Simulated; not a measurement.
## Molecular dynamics of Ag3Sb

The input (input.yaml):

```yaml
crystal:
  lattice:
    - [9.083534, 0.0, 0.0]
    - [0.0, 4.891916, 0.0]
    - [0.0, 0.0, 5.300507]
  atoms:
    - { symbol: Ag, position: [0.1666667, 0.5, 0.83] }
    - { symbol: Ag, position: [0.1666667, 0.0, 0.5] }
    - { symbol: Ag, position: [0.0, 0.5, 0.35] }
    - { symbol: Sb, position: [0.0, 0.0, 0.0] }
    - { symbol: Ag, position: [0.5, 0.5, 0.83] }
    - { symbol: Ag, position: [0.5, 0.0, 0.5] }
    - { symbol: Ag, position: [0.3333333, 0.5, 0.35] }
    - { symbol: Sb, position: [0.3333333, 0.0, 0.0] }
    - { symbol: Ag, position: [0.8333333, 0.5, 0.83] }
    - { symbol: Ag, position: [0.8333333, 0.0, 0.5] }
    - { symbol: Ag, position: [0.6666667, 0.5, 0.35] }
    - { symbol: Sb, position: [0.6666667, 0.0, 0.0] }
basis:
  ecutwfc: 420.0
kpoints:
  mp_grid: { grid: [1, 2, 2] }
hamiltonian:
  xc: pbe
scf:
  occupations: { method: fermi_dirac, width: 0.17 }
  lower_state_search: "off"
md:
  timestep: 3
  n_steps: 190
  ensemble: nvt_langevin
  temperature: 2000.0
  initial_velocities: maxwell_boltzmann
  seed: 339993
  friction: 0.02
```

Launched with:

```bash
$ dft run input.yaml --threads 1 --pin off --max-ram 3072MiB --backend cpu --events-out ev --progress --plain --runs-dir out
```

It starts from an unrelaxed structure (largest force component 0.28 eV/Å).

Output, in part (step lines):

```
md step     0: t =     0.00 fs  T =  1833.3 K  F+E_penalty+E_count = -87767.53492324 eV  E_kin = 2.843720 eV  (10 SCF iters)
md step     1: t =     3.00 fs  T =  1613.7 K  F+E_penalty+E_count = -87767.53137231 eV  E_kin = 2.503112 eV  (8 SCF iters)
md step     2: t =     6.00 fs  T =  1684.1 K  F+E_penalty+E_count = -87767.51909082 eV  E_kin = 2.612167 eV  (8 SCF iters)
md step     3: t =     9.00 fs  T =  1407.8 K  F+E_penalty+E_count = -87767.49868981 eV  E_kin = 2.183717 eV  (8 SCF iters)
md step     4: t =    12.00 fs  T =  1323.4 K  F+E_penalty+E_count = -87767.47454260 eV  E_kin = 2.052758 eV  (8 SCF iters)
md step     5: t =    15.00 fs  T =  1418.4 K  F+E_penalty+E_count = -87767.44850243 eV  E_kin = 2.200182 eV  (7 SCF iters)
md step     6: t =    18.00 fs  T =  1634.4 K  F+E_penalty+E_count = -87767.41371505 eV  E_kin = 2.535120 eV  (6 SCF iters)
md step     7: t =    21.00 fs  T =  1528.5 K  F+E_penalty+E_count = -87767.36875599 eV  E_kin = 2.370935 eV  (6 SCF iters)
[... lines left out ...]
md step   189: t =   567.00 fs  T =  2108.6 K  F+E_penalty+E_count = -87765.34695167 eV  E_kin = 3.270714 eV  (7 SCF iters)
md step   190: t =   570.00 fs  T =  2161.7 K  F+E_penalty+E_count = -87765.30676510 eV  E_kin = 3.352992 eV  (9 SCF iters)
```

The steps, from the saved trajectory:

```csv
time (fs),T (K),potential energy less start (eV)
0.0,1833,0.000
18.0,1634,0.121
36.0,1226,0.497
54.0,1403,1.005
72.0,1011,1.377
90.0,902,1.299
108.0,1365,1.329
126.0,1453,1.633
144.0,1853,2.138
162.0,1736,2.995
180.0,1311,4.180
198.0,1682,4.028
216.0,3576,2.357
234.0,2889,1.822
252.0,2767,1.947
270.0,2286,2.288
288.0,2610,2.257
306.0,3248,2.063
324.0,2380,2.129
342.0,2463,2.540
360.0,2052,3.024
378.0,1601,3.116
396.0,1709,3.510
414.0,1410,3.253
432.0,1569,2.902
450.0,1678,2.395
468.0,1804,2.321
486.0,1475,2.540
504.0,2350,2.999
522.0,1598,3.568
540.0,1690,3.269
558.0,2051,2.357
```

All steps were run. A run of 0.57 ps of so small a system gives no equilibrium averages. Limits of this set-up: coarse k mesh.

Mean squared displacements from the first frame to the last, about the centre of mass: Ag 0.25 Å², Sb 0.40 Å².

Last frame:

```xyz
12
Lattice="9.0835 0.0000 0.0000 0.0000 4.8919 0.0000 0.0000 0.0000 5.3005" Properties=species:S:1:pos:R:3
Ag 1.489 3.050 4.127
Ag 2.143 0.460 3.094
Ag 0.209 2.372 1.895
Sb -0.192 -0.030 0.676
Ag 4.412 2.614 4.702
Ag 4.616 0.250 3.112
Ag 3.310 2.618 2.104
Sb 2.785 0.739 0.536
Ag 7.505 2.520 4.473
Ag 8.025 -0.072 3.172
Ag 6.455 1.868 1.777
Sb 6.040 -0.460 0.506
```

Time of the run: 22 min on 1 thread of Arm Neoverse V1 (shared host), peak memory 0.66 GiB.
